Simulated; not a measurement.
# CsN3F6: one candidate of a structure search, part 2 of 3

The task: take a trial cell of CsN3F6 to zero force and stress.

DFT PBE, scalar-relativistic, plane waves, PAW. The steps go on from the part before.

## 4. A loose first relaxation

Input file input.yaml:

```yaml
crystal:
  lattice:
    - [0.0, 4.44073742, 4.44073742]
    - [4.44073742, 0.0, 4.44073742]
    - [4.44073742, 4.44073742, 0.0]
  atoms:
    - { symbol: Cs, position: [0.0, 0.0, 0.0] }
    - { symbol: "N", position: [0.75, 0.75, 0.75], spin: 1.0 }
    - { symbol: "N", position: [0.25, 0.25, 0.25], spin: 1.0 }
    - { symbol: "N", position: [0.5, 0.5, 0.5], spin: 1.0 }
    - { symbol: F, position: [0.764414, 0.235586, 0.235586], spin: 1.0 }
    - { symbol: F, position: [0.235586, 0.235586, 0.764414], spin: 1.0 }
    - { symbol: F, position: [0.235586, 0.764414, 0.764414], spin: 1.0 }
    - { symbol: F, position: [0.235586, 0.764414, 0.235586], spin: 1.0 }
    - { symbol: F, position: [0.764414, 0.235586, 0.764414], spin: 1.0 }
    - { symbol: F, position: [0.764414, 0.764414, 0.235586], spin: 1.0 }
basis:
  ecutwfc: 420
kpoints:
  mp_grid: { grid: [4, 4, 4] }
hamiltonian:
  xc: pbe
scf:
  occupations: { method: gaussian, width: 0.1 }
  lower_state_search: "off"
output:
  forces: true
  stress: true
  eigenvalues: true
  populations: true
magnetization:
  spin_polarized: true
relax:
  adjacent_minimum: "off"
  f_tol: 0.04
  max_steps: 70
  cell: { stress_tol: 0.4 }
```

On the command line:

```console
$ dft run input.yaml --threads 1 --pin off --max-ram 2048MiB --backend cpu --events-out ev --progress --plain --runs-dir out
```

Log:

```text
Warning: RAYON_NUM_THREADS=1 ignored (pool sized by the plan → 1); use --threads N
Engine: dft, aarch64-unknown-linux-gnu
Pseudopotentials: kind: paw
Pseudopotential: Cs, paw, valence charge 9, recommended cutoff 420 eV (normal), Cs.paw
Pseudopotential: N, paw, valence charge 5, recommended cutoff 420 eV (normal), N.paw
Pseudopotential: F, paw, valence charge 7, recommended cutoff 420 eV (normal), F.paw
Functional definition: PBE
  parameter kappa = 0.804
  parameter beta = 0.06672455060314922
  exchange = pbe_x(kappa = kappa, mu = beta*pi^2/3)
  correlation = pbe_c(beta = beta)
Crystal: 10 atoms, lattice volume = 175.144 Å³
Basis set: ecut = 420 eV, 3479 PW (Γ), exchange–correlation on 90×90×90 points (8 copies of the dense FFT grid, shifted against one another)
Bands: 48, of which v1, the nominal top of the filled ones, is band 33 counted from 1 (32 counted from 0)
Symmetry: 48 space group operations
Space group: Fm-3m (ITA 225), of the structure as read, at distance tolerance 5.6e-5 Å
Magnetic group: BNS 225.116 (UNI 1618), of the structure as read, at distance tolerance 5.6e-5 Å
k-points: 8 of 64
Non-local potential: Cs, projectors of the file, l = 0: 3, l = 1: 2, l = 2: 2, l = 3: 2
Non-local potential: N, projectors of the file, l = 0: 2, l = 1: 2, l = 2: 1
Non-local potential: F, projectors of the file, l = 0: 2, l = 1: 2, l = 2: 1
PAW form: soft (Blöchl's): semilocal exchange-correlation on the pseudo side does not see the compensation charge
PAW one-centre angular grid: Cs, 194 points (default); XC on 64 Gauss nodes
PAW one-centre angular grid: N, 110 points (default); XC on 64 Gauss nodes
PAW one-centre angular grid: F, 110 points (default); XC on 64 Gauss nodes
Initial density: superposition of atomic densities (chi_scale 0.1, normalization cell, long waves kept (reshape's long-wave potential 0.01 eV rms))
Starting moments: Σ|m| = 9 μB on 9 of 10 sites
Initial wavefunctions: pseudopotential atomic-orbital guess
Functional: x = pbe(κ = 0.804, μ = 0.2195149727645171), c = pbe(β = 0.06672455060314922)
SCF iter   1: F=—  HF=-11644.796641 eV  |F-HF|=—  |Δ(HF+E_count)|=         —  Δρ=9.43e-2 (↑9.43e-2 ↓8.08e-2)  dr2=4.48e1  dr2_m=8.14e0  M=7.914 μB ∫|m|=8.078 μB  β_m=0.30  ethr=3.10e-3  ⟨swp⟩=8.1  Hψ=3598  notcnv=0  defer=24
preconditioner: auto → Kerker (q_TF=auto, 2.319 Å⁻¹)  [metal: Δε(μ)=0.069 eV  Ē_g=13.955 eV  σ=0.100 eV  W_gap=0.36  n_scr=26 (ndim 8)  ℏωp=22.4 eV  f_vac=0.079  D(μ)=6.60/eV (n_scr^D=58)]
spin=Collinear: Kerker preconditioning applied to the charge; magnetization (m = ρ↑ − ρ↓) channel mixes plain (no charge-response kernel on spin).
SCF iter   2: F=—  HF=-11642.857656 eV  |F-HF|=—  |Δ(HF+E_count)|=    1.94e0  Δρ=7.36e-2 (↑7.36e-2 ↓5.89e-2)  dr2=1.68e1  dr2_m=3.62e0  M=6.423 μB ∫|m|=6.635 μB  β_m=0.30  ethr=3.10e-3  ⟨swp⟩=3.0  Hψ=1513  notcnv=0  defer=95
SCF iter   3: F=—  HF=-11643.327616 eV  |F-HF|=—  |Δ(HF+E_count)|=   4.70e-1  Δρ=5.61e-2 (↑5.61e-2 ↓4.42e-2)  dr2=1.31e1  dr2_m=2.88e0  M=7.998 μB ∫|m|=8.095 μB  β_m=0.30  ethr=3.10e-3  ⟨swp⟩=2.1  Hψ=1404  notcnv=0  defer=92
SCF iter   4: F=—  HF=-11643.942569 eV  |F-HF|=—  |Δ(HF+E_count)|=   6.15e-1  Δρ=6.99e-2 (↑6.99e-2 ↓3.02e-2)  dr2=1.29e1  dr2_m=2.56e0  M=7.886 μB ∫|m|=8.048 μB  β_m=0.30  ethr=3.10e-3  ⟨swp⟩=2.6  Hψ=1490  notcnv=0  defer=95
SCF iter   5: F=—  HF=-11652.275459 eV  |F-HF|=—  |Δ(HF+E_count)|=    8.33e0  Δρ=8.77e-2 (↑8.77e-2 ↓8.26e-2)  dr2=8.27e1  dr2_m=1.92e0  M=4.012 μB ∫|m|=4.323 μB  β_m=0.30  ethr=3.10e-3  ⟨swp⟩=3.2  Hψ=1579  notcnv=0  defer=93
SCF iter   6: F=—  HF=-11643.415890 eV  |F-HF|=—  |Δ(HF+E_count)|=    8.86e0  Δρ=2.97e-2 (↑2.97e-2 ↓2.37e-2)  dr2=5.96e-1  dr2_m=1.09e0  M=6.929 μB ∫|m|=7.023 μB  β_m=0.30  ethr=3.10e-3  ⟨swp⟩=3.1  Hψ=1469  notcnv=0  defer=106
SCF iter   7: F=—  HF=-11643.664426 eV  |F-HF|=—  |Δ(HF+E_count)|=   2.49e-1  Δρ=2.28e-2 (↑2.23e-2 ↓2.28e-2)  dr2=1.73e0  dr2_m=6.09e-1  M=6.692 μB ∫|m|=6.813 μB  β_m=0.30  ethr=9.02e-4  ⟨swp⟩=2.3  Hψ=1012  notcnv=0  defer=95
SCF iter   8: F=—  HF=-11643.703657 eV  |F-HF|=—  |Δ(HF+E_count)|=   3.92e-2  Δρ=1.60e-2 (↑1.60e-2 ↓1.45e-2)  dr2=7.76e-2  dr2_m=3.66e-1  M=6.953 μB ∫|m|=7.066 μB  β_m=0.30  ethr=9.02e-4  ⟨swp⟩=2.0  Hψ=783  notcnv=0  defer=95
SCF iter   9: F=—  HF=-11643.793512 eV  |F-HF|=—  |Δ(HF+E_count)|=   8.99e-2  Δρ=1.47e-2 (↑1.01e-2 ↓1.47e-2)  dr2=3.30e-1  dr2_m=2.19e-1  M=6.860 μB ∫|m|=7.037 μB  β_m=0.30  ethr=1.18e-4  ⟨swp⟩=2.4  Hψ=1141  notcnv=0  defer=95
SCF iter  10: F=—  HF=-11643.850219 eV  |F-HF|=—  |Δ(HF+E_count)|=   5.67e-2  Δρ=1.74e-2 (↑1.74e-2 ↓1.04e-2)  dr2=2.44e-1  dr2_m=3.00e-1  M=7.282 μB ∫|m|=7.400 μB  β_m=0.30  ethr=1.18e-4  ⟨swp⟩=2.0  Hψ=1099  notcnv=0  defer=95
SCF iter  11: F=—  HF=-11643.910880 eV  |F-HF|=—  |Δ(HF+E_count)|=   6.07e-2  Δρ=1.19e-2 (↑1.07e-2 ↓1.19e-2)  dr2=1.24e-2  dr2_m=2.03e-1  M=7.285 μB ∫|m|=7.477 μB  β_m=0.30  ethr=1.18e-4  ⟨swp⟩=1.5  Hψ=917  notcnv=0  defer=95
SCF iter  12: F=—  HF=-11643.974874 eV  |F-HF|=—  |Δ(HF+E_count)|=   6.40e-2  Δρ=1.15e-2 (↑1.03e-2 ↓1.15e-2)  dr2=1.34e-2  dr2_m=1.90e-1  M=7.433 μB ∫|m|=7.647 μB  β_m=0.30  ethr=1.88e-5  ⟨swp⟩=1.6  Hψ=1055  notcnv=0  defer=95
Mixer restart at iter 12: flushing history
spin-set hold released at iteration 12 (site moments contracting): the magnetisation degrees of freedom join the quasi-Newton model from the next iteration; the mixer history was flushed
SCF iter  13: F=—  HF=-11644.040500 eV  |F-HF|=—  |Δ(HF+E_count)|=   6.56e-2  Δρ=1.49e-2 (↑1.49e-2 ↓9.71e-3)  dr2=8.80e-2  dr2_m=2.42e-1  M=7.682 μB ∫|m|=7.873 μB  β_m=0.65  ethr=1.88e-5  ⟨swp⟩=1.5  Hψ=888  notcnv=0  defer=95
SCF iter  14: F=—  HF=-11644.160770 eV  |F-HF|=—  |Δ(HF+E_count)|=   1.20e-1  Δρ=9.45e-3 (↑5.63e-3 ↓9.45e-3)  dr2=4.44e-2  dr2_m=8.90e-2  M=7.728 μB ∫|m|=8.019 μB  β_m=0.16  ethr=1.88e-5  ⟨swp⟩=2.0  Hψ=1146  notcnv=0  defer=95
SCF iter  15: F=—  HF=-11644.219630 eV  |F-HF|=—  |Δ(HF+E_count)|=   5.89e-2  Δρ=6.32e-3 (↑6.31e-3 ↓6.32e-3)  dr2=2.15e-3  dr2_m=6.35e-2  M=7.898 μB ∫|m|=8.194 μB  β_m=0.57  ethr=1.88e-5  ⟨swp⟩=2.0  Hψ=1214  notcnv=0  defer=95
SCF iter  16: F=—  HF=-11644.264297 eV  |F-HF|=—  |Δ(HF+E_count)|=   4.47e-2  Δρ=4.96e-3 (↑4.96e-3 ↓3.38e-3)  dr2=1.16e-2  dr2_m=2.73e-2  M=7.980 μB ∫|m|=8.478 μB  β_m=0.49  ethr=3.25e-6  ⟨swp⟩=2.5  Hψ=1492  notcnv=0  defer=95
SCF iter  17: F=—  HF=-11644.276519 eV  |F-HF|=—  |Δ(HF+E_count)|=   1.22e-2  Δρ=2.46e-3 (↑2.46e-3 ↓1.56e-3)  dr2=4.55e-3  dr2_m=6.19e-3  M=7.977 μB ∫|m|=8.444 μB  β_m=0.74  ethr=3.25e-6  ⟨swp⟩=1.5  Hψ=926  notcnv=0  defer=95
SCF iter  18: F=—  HF=-11644.279081 eV  |F-HF|=—  |Δ(HF+E_count)|=   2.56e-3  Δρ=9.91e-4 (↑9.91e-4 ↓5.70e-4)  dr2=1.01e-3  dr2_m=9.24e-4  M=7.969 μB ∫|m|=8.435 μB  β_m=0.81  ethr=3.25e-6  ⟨swp⟩=1.5  Hψ=824  notcnv=0  defer=95
SCF iter  19: F=—  HF=-11644.279415 eV  |F-HF|=—  |Δ(HF+E_count)|=   3.34e-4  Δρ=3.43e-4 (↑3.43e-4 ↓1.70e-4)  dr2=1.70e-4  dr2_m=9.77e-5  M=7.968 μB ∫|m|=8.432 μB  β_m=0.62  ethr=1.54e-6  ⟨swp⟩=1.5  Hψ=745  notcnv=0  defer=95
SCF iter  20: F=—  HF=-11644.279434 eV  |F-HF|=—  |Δ(HF+E_count)|=   1.92e-5  Δρ=1.54e-4 (↑1.54e-4 ↓7.01e-5)  dr2=4.68e-5  dr2_m=1.82e-5  M=7.967 μB ∫|m|=8.432 μB  β_m=0.54  ethr=2.57e-7  ⟨swp⟩=1.6  Hψ=682  notcnv=0  defer=95
SCF iter  21: F=—  HF=-11644.279521 eV  |F-HF|=—  |Δ(HF+E_count)|=   8.73e-5  Δρ=2.54e-5 (↑2.54e-5 ↓1.77e-5)  dr2=3.00e-7  dr2_m=6.98e-7  M=7.967 μB ∫|m|=8.431 μB  β_m=0.77  ethr=7.08e-8  ⟨swp⟩=1.8  Hψ=841  notcnv=0  defer=95
SCF iter  22: F=—  HF=-11644.279522 eV  |F-HF|=—  |Δ(HF+E_count)|=   5.79e-7  Δρ=7.13e-6 (↑7.13e-6 ↓3.05e-6)  dr2=4.05e-7  dr2_m=1.81e-8  M=7.967 μB ∫|m|=8.432 μB  β_m=0.89  ethr=4.55e-10  ⟨swp⟩=2.2  Hψ=1067  notcnv=0  defer=95
SCF iter  23: F=-11644.279522 eV  HF=-11644.279522 eV  |F-HF|=3.03e-9  |Δ(HF+E_count)|=   7.73e-9  Δρ=1.56e-6 (↑1.56e-6 ↓7.73e-7)  dr2=8.21e-9  dr2_m=1.11e-9  M=7.967 μB ∫|m|=8.432 μB  ethr=1.52e-10  ⟨swp⟩=12.9  Hψ=3712  notcnv=0
SCF 1 converged in 23 iterations: F = -11644.279522 eV  dr2 = 8.21e-9
relax step   1: F+E_penalty+E_count = -11644.27952168 eV  Δ(F+E_penalty+E_count) = +0.000e0 eV  max|allowed force component| = 4.681e-1 eV/Å  Δτ_max = 0.0000 Å  P = +1.313 GPa  Ω = 175.144 Å³  (23 SCF iters, dr2 threshold 1.00e-7 eV, accepted)
[... from here on, the SCF cycles and remarks between the steps are left out ...]
relax step   2: F+E_penalty+E_count = -11644.36202988 eV  Δ(F+E_penalty+E_count) = -8.251e-2 eV  max|allowed force component| = 4.938e-1 eV/Å  Δτ_max = 0.0296 Å  P = +0.570 GPa  Ω = 174.940 Å³  energy of the carried Pulay correction = +7.462e-4 eV  (13 SCF iters, dr2 threshold 1.00e-6 eV, accepted)
relax step   3: F+E_penalty+E_count = -11644.54400275 eV  Δ(F+E_penalty+E_count) = -1.820e-1 eV  max|allowed force component| = 9.237e-1 eV/Å  Δτ_max = 0.0439 Å  P = +0.263 GPa  Ω = 171.263 Å³  energy of the carried Pulay correction = +1.438e-2 eV  (12 SCF iters, dr2 threshold 1.00e-6 eV, accepted)
relax step   4: F+E_penalty+E_count = -11645.40064480 eV  Δ(F+E_penalty+E_count) = -8.566e-1 eV  max|allowed force component| = 1.853e0 eV/Å  Δτ_max = 0.0864 Å  P = -0.131 GPa  Ω = 163.451 Å³  energy of the carried Pulay correction = +4.431e-2 eV  (15 SCF iters, dr2 threshold 1.00e-6 eV, accepted)
relax step   5: F+E_penalty+E_count = -11647.51679751 eV  Δ(F+E_penalty+E_count) = -2.116e0 eV  max|allowed force component| = 1.823e0 eV/Å  Δτ_max = 0.1952 Å  P = -1.015 GPa  Ω = 161.458 Å³  energy of the carried Pulay correction = +5.217e-2 eV  (14 SCF iters, dr2 threshold 1.00e-6 eV, accepted)
relax step   6: F+E_penalty+E_count = -11649.70037691 eV  Δ(F+E_penalty+E_count) = -2.184e0 eV  max|allowed force component| = 1.816e0 eV/Å  Δτ_max = 0.1963 Å  P = -0.187 GPa  Ω = 158.307 Å³  energy of the carried Pulay correction = +6.479e-2 eV  (11 SCF iters, dr2 threshold 1.00e-6 eV, accepted)
relax step   7: F+E_penalty+E_count = -11650.90515408 eV  Δ(F+E_penalty+E_count) = -1.205e0 eV  max|allowed force component| = 5.110e-1 eV/Å  Δτ_max = 0.1948 Å  P = +6.340 GPa  Ω = 158.536 Å³  energy of the carried Pulay correction = +6.387e-2 eV  (8 SCF iters, dr2 threshold 1.00e-6 eV, accepted)
relax step   8: F+E_penalty+E_count = -11651.18764681 eV  Δ(F+E_penalty+E_count) = -2.825e-1 eV  max|allowed force component| = 3.900e-1 eV/Å  Δτ_max = 0.0048 Å  P = +0.920 GPa  Ω = 174.584 Å³  energy of the carried Pulay correction = +2.056e-3 eV  (7 SCF iters, dr2 threshold 1.00e-6 eV, accepted)
relax step   9: F+E_penalty+E_count = -11651.22742143 eV  Δ(F+E_penalty+E_count) = -3.977e-2 eV  max|allowed force component| = 2.293e-1 eV/Å  Δτ_max = 0.0674 Å  P = +0.352 GPa  Ω = 189.796 Å³  energy of the carried Pulay correction = -5.152e-2 eV  (8 SCF iters, dr2 threshold 1.00e-6 eV, accepted)
relax step  10: F+E_penalty+E_count = -11651.24107040 eV  Δ(F+E_penalty+E_count) = -1.365e-2 eV  max|allowed force component| = 1.565e-2 eV/Å  Δτ_max = 0.0148 Å  P = -0.026 GPa  Ω = 188.089 Å³  energy of the carried Pulay correction = -4.573e-2 eV  (6 SCF iters, dr2 threshold 1.00e-6 eV, accepted)
relax step  11: F+E_penalty+E_count = -11651.31108730 eV  Δ(F+E_penalty+E_count) = -7.002e-2 eV  max|allowed force component| = 1.233e-2 eV/Å  Δτ_max = 0.0000 Å  P = +0.637 GPa  Ω = 188.089 Å³  stress off target by 6.37e-1 GPa  SCF on the basis re-selected at this cell (its energy is not comparable with the rows above)  (6 SCF iters)
relax step  12: F+E_penalty+E_count = -11651.30670041 eV  Δ(F+E_penalty+E_count) = +4.387e-3 eV  max|allowed force component| = 7.750e-4 eV/Å  Δτ_max = 0.0131 Å  P = +0.279 GPa  Ω = 193.154 Å³  energy of the carried Pulay correction = -1.922e-2 eV  (7 SCF iters, dr2 threshold 1.00e-6 eV, accepted)
relax step  13: F+E_penalty+E_count = -11651.32697824 eV  Δ(F+E_penalty+E_count) = -2.028e-2 eV  max|allowed force component| = 1.740e-3 eV/Å  Δτ_max = 0.0000 Å  P = +0.352 GPa  Ω = 193.154 Å³  stress off target by 3.52e-1 GPa  SCF on the basis re-selected at this cell (its energy is not comparable with the rows above)  (6 SCF iters)
basis re-selected at this cell: Δ(F+E_penalty+E_count) = -2.028e-2 eV, ΔP = +0.073 GPa vs the last step (what re-selecting the basis moved, of the pressure what is left beyond the Pulay correction that the steps carried, after the strain that the cell walked since its last selection, with what the two solves' SCF thresholds leave and, on support functions, any second-order correction that the steps lacked; it is no measure of the basis error at this ecutwfc). This SCF's stress stands 3.52e-1 GPa from its target on what of the cell is left free (relax.cell.stress_tol is 4.00e-1 GPa) and its largest allowed force component is 1.74e-3 eV/Å (relax.f_tol is 4.00e-2 eV/Å): within both
SCF converged after 6 iterations
Magnetization: 6.0000 μB (36.0000 up, 30.0000 down)
Absolute magnetization: 6.0029 μB (∫|ρ↑−ρ↓|, with the PAW one-centre terms)
Spin contamination: 0.0055 ħ² per cell (⟨S²⟩ above its minimum at these occupations)
Per-site moments (μB) at R_I (Å): [(0.009080675053350435, 1.2398046510068104), (2.8173947726054895, 1.3700510322941561), (2.81739477260549, 1.3700510322941564), (-6.463467595201306e-5, 0.6527499917133038), (0.010433922432778962, 0.652749991713304), (0.010433922432778764, 0.6527499917133038), (0.010433922432778926, 0.6527499917133044), (0.01043392243277883, 0.652749991713304), (0.010433922432778863, 0.6527499917133044), (0.0104339224327788, 0.6527499917133044)]
Free energy (F): -11651.326978 eV
Harris-Foulkes:  -11651.326978 eV  (|F-HF|=5.09e-9)
Internal energy: -11651.326978 eV  (E = F + TS)
E sigma→0 (E₀):  -11651.326978 eV
Fermi energy:    -0.452929 eV
--- Per-component energies (eV) ---
  E_band       = -566.114158
  E_kinetic    = 1728.167347
  E_local      = -6660.077725  (includes V_loc(G=0)·N_el)
  E_nonlocal   = 613.232045
  E_hartree    = 2583.766178
  E_xc         = -818.891420
  E_vxc        = -949.642945  (∫ρ·V_xc dr)
  E_paw        = -6643.494259  (= ΣΔE_a)
  E_vpaw       = -465.338269  (= ΣTr[D̂ρ^β])
  E_aug_tail   = 0.012523  (compensation charges beyond the density's cutoff)
  E_ewald      = -2454.041668
  E_smearing   = -0.000000  (= −TS)
  E_closure    = 0.000000  (closes the sum)
  Σ components = -11651.326978   (vs F -11651.326978, Δ=0.00e0)
--- Forces (eV/Å), atoms counted from 1 ---
  atom   1  Cs     0.00000000    -0.00000000     0.00000000
  atom   2  N     -0.00000000    -0.00000000    -0.00000000
  atom   3  N      0.00000000     0.00000000     0.00000000
  atom   4  N      0.00000000     0.00000000     0.00000000
  atom   5  F     -0.00173995    -0.00000000    -0.00000000
  atom   6  F     -0.00000000     0.00000000    -0.00173995
  atom   7  F      0.00173995     0.00000000    -0.00000000
  atom   8  F      0.00000000    -0.00173995    -0.00000000
  atom   9  F     -0.00000000     0.00173995     0.00000000
  atom  10  F      0.00000000    -0.00000000     0.00173995
  max |Σ_I F_I| component: 1.73e-18 eV/Å
--- Stress (GPa, compression-positive) ---
        0.352165       0.000000       0.000000
        0.000000       0.352165       0.000000
        0.000000       0.000000       0.352165
  P = ⅓ Tr σ = 0.3522 GPa (3.522 kbar)
--- Band table (eV; the first three rows and the last of 16) ---
  k-point 0 ↑: bands = ["-25.7180", "-22.8428", "-22.8428", "-22.8428", "-21.7626", "-21.7626", "-19.4053", "-14.5249", "-13.0764", "-13.0662", "-8.5595", "-8.5595", "-8.5595", "-6.0037", "-6.0037", "-6.0037", "-4.4717", "-4.4717", "-4.4717", "-3.6346", "-3.6346", "-2.8715", "-2.8715", "-2.8715", "-2.6228", "-2.6228", "-2.6228", "-1.6886", "-1.6886", "-1.6886", "-1.4548", "-1.4548", "-1.4548", "-1.3303", "-1.3303", "-1.3303", "0.4324", "4.0087", "4.0087", "4.0087", "6.5788", "8.0006", "8.0006", "8.0006", "8.8855", "8.8855", "11.7544", "12.0405"]
[... 3 lines left out ...]
--- Relaxed structure (11 steps of the walk, 11 accepted, 2 SCFs on fresh bases) ---
  F+E_penalty+E_count = -11651.32697824 eV   max|allowed force component| = 1.740e-3 eV/Å   (the final SCF, on the basis selected at the relaxed cell)
  cell:  # Å, volume = 193.1539 Å³
    - [3.3279148589849335e-34, 4.588011255079066, 4.588011255079066]
    - [4.588011255079066, 2.683031836071585e-34, 4.588011255079066]
    - [4.588011255079066, 4.588011255079066, 2.396417159221208e-34]
  atoms:
    - { symbol: Cs, position: [2.9004916505799116e-18, -9.082347592724938e-19, -2.5879807656689398e-18] }
    - { symbol: N, position: [0.75, 0.75, 0.75] }
    - { symbol: N, position: [0.25, 0.25, 0.25] }
    - { symbol: N, position: [0.5, 0.5, 0.5] }
    - { symbol: F, position: [0.6724520859210503, 0.3275479140789497, 0.3275479140789497] }
    - { symbol: F, position: [0.32754791407894973, 0.32754791407894973, 0.6724520859210503] }
    - { symbol: F, position: [0.32754791407894956, 0.6724520859210504, 0.6724520859210505] }
    - { symbol: F, position: [0.3275479140789497, 0.6724520859210503, 0.3275479140789497] }
    - { symbol: F, position: [0.6724520859210504, 0.32754791407894956, 0.6724520859210505] }
    - { symbol: F, position: [0.6724520859210504, 0.6724520859210504, 0.32754791407894956] }
--- Löwdin populations: 10 sites ---
  site symbol       q [e]    m [muB]
     0     Cs      8.1471     0.0049
     1      N      4.9817     2.9732
     2      N      4.9817     2.9732
     3      N      4.0953    -0.0005
     4      F      7.2663     0.0080
     5      F      7.2663     0.0080
     6      F      7.2663     0.0080
     7      F      7.2663     0.0080
     8      F      7.2663     0.0080
     9      F      7.2663     0.0080
  spilling = 0.002977 (of n_electrons = 66.000000)
```

Run time: 2.1 min. Hardware: 1 thread of Arm Neoverse V1, shared host; peak memory 0.52 GiB.

Step by step:

| step | E - E(step 1) (eV/cell) | largest force component (eV/Å) | pressure (GPa) | volume (Å³) |
| --- | --- | --- | --- | --- |
| 1 | 0.0000 | 0.4681 | 1.31 | 175.14 |
| 2 | -0.0825 | 0.4938 | 0.57 | 174.94 |
| 3 | -0.2645 | 0.9237 | 0.26 | 171.26 |
| 4 | -1.1211 | 1.8527 | -0.13 | 163.45 |
| 5 | -3.2373 | 1.8229 | -1.02 | 161.46 |
| 6 | -5.4209 | 1.8156 | -0.19 | 158.31 |
| 7 | -6.6256 | 0.5110 | 6.34 | 158.54 |
| 8 | -6.9081 | 0.3900 | 0.92 | 174.58 |
| 9 | -6.9479 | 0.2293 | 0.35 | 189.80 |
| 10 | -6.9615 | 0.0156 | -0.03 | 188.09 |
| 11 | -7.0316 | 0.0123 | 0.64 | 188.09 |
| 12 | -7.0272 | 0.0008 | 0.28 | 193.15 |
| 13 | -7.0475 | 0.0017 | 0.35 | 193.15 |

Step 1 is the start. Steps 11, 13 each repeat the geometry before them on a plane-wave basis chosen anew, so the energy can jump there without any move. The walk judges its steps with a correction for the finite basis (Pulay term) that this column leaves out, so accepted steps can climb here and lower ones be refused.

Lengths and angles in the start's conventional setting:

|  | before | after | change |
| --- | --- | --- | --- |
| a (Å) | 8.881 | 9.176 | +3.3 % |
| b (Å) | 8.881 | 9.176 | +3.3 % |
| c (Å) | 8.881 | 9.176 | +3.3 % |
| volume (Å³/atom) | 17.51 | 19.32 | +10.3 % |
| shortest distance (Å) | 2.092 | 1.582 | -24.4 % |
| space group (0.01 Å) | Fm-3m | Fm-3m | same |

Forces and stress were held to the start's 48 operations: a distortion of lower symmetry was not tested.

By site:

```tsv
atom	moment in the atom's sphere (μB)	Löwdin electrons
Cs1	0.01	8.15
N2	2.82	4.98
N3	2.82	4.98
N4	0.00	4.10
F5	0.01	7.27
F6	0.01	7.27
F7	0.01	7.27
F8	0.01	7.27
F9	0.01	7.27
F10	0.01	7.27
```

The Löwdin counts miss 0.20 of the 66 electrons, which the atomic orbitals do not span, so they are no charges.

[end of part 2 of 3]
